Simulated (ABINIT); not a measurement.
Runs of ABINIT 10.8.3 (patched build) on HfB. It takes space group Fm-3m (No. 225, cubic). The conventional cell has a = 4.620 Å, b = 4.620 Å, c = 4.620 Å, α = 90.00°, β = 90.00°, γ = 90.00°. Around Hf (site symmetry m-3m) lie 6 B at 2.31 Å. Around B (site symmetry m-3m) lie 6 Hf at 2.31 Å. 

```tsv
task	level	cell	cutoff (eV)	cell freedom (optcell)	cutoff smearing ecutsm (Ha)	optimiser (ionmov)	force stop (Ha/bohr)	fine-grid cutoff	gap on the mesh (eV)	pressure (GPa)
relaxation of cell and atoms	PBEsol	relaxed	517	2	0.5	2	0.0002	1034.03 eV	none	0.0
relaxation of cell and atoms	PBEsol	relaxed to 10 GPa	517	2	0.5	2	0.0002	1034.03 eV	none	10.0
band structure	SCAN	as given	626	-	-	-	-	1224.51 eV	none	(a)
band structure	r2SCAN	as given	626	-	-	-	-	1224.51 eV	none	30.4
band structure	AM05	as given	626	-	-	-	-	1224.51 eV	none	23.6
band structure	RPBE	as given	626	-	-	-	-	1224.51 eV	none	34.4
band structure	BLYP	as given	626	-	-	-	-	1224.51 eV	none	37.4
band structure	PW91	as given	626	-	-	-	-	1224.51 eV	none	30.4
```

Alike in all rows: potentials or basis JTH PAW PBE v2.0; no spin polarisation; k mesh 10 × 10 × 10; smearing fermi-dirac 0.05 eV.

Question: Estimate the missing entries.

Answer: (a) 26.1.

Caveats: the PAW data sets were made with another functional, which shifts forces and pressure a little; spin-orbit coupling is left out, which moves the levels of the heavy elements (some runs); the pressure on the cell as given is tens of GPa (some runs).

A k mesh can miss the band edges, and the runs leave out spin-orbit coupling on Hf.

A gap of «none» marks a metal or a gap under the smearing width.

Runs at the PBE level aren't shown here.

Wall-clock times with 2 atoms in the input: RPBE band structure, 44 s; BLYP band structure, 47 s; AM05 band structure, 47 s; PW91 band structure, 48 s; PBEsol cell relaxation (2 runs), 97 s to 1.7 min each; SCAN band structure, 2.7 min; r2SCAN band structure, 2.8 min. They ran on one thread of AMD EPYC 7R43 (Zen 3) or Arm Neoverse V1. Launch command: `abinit run.abi > log 2>&1`. This isn't a like-for-like benchmark. The hosts were shared, so the times are rough.
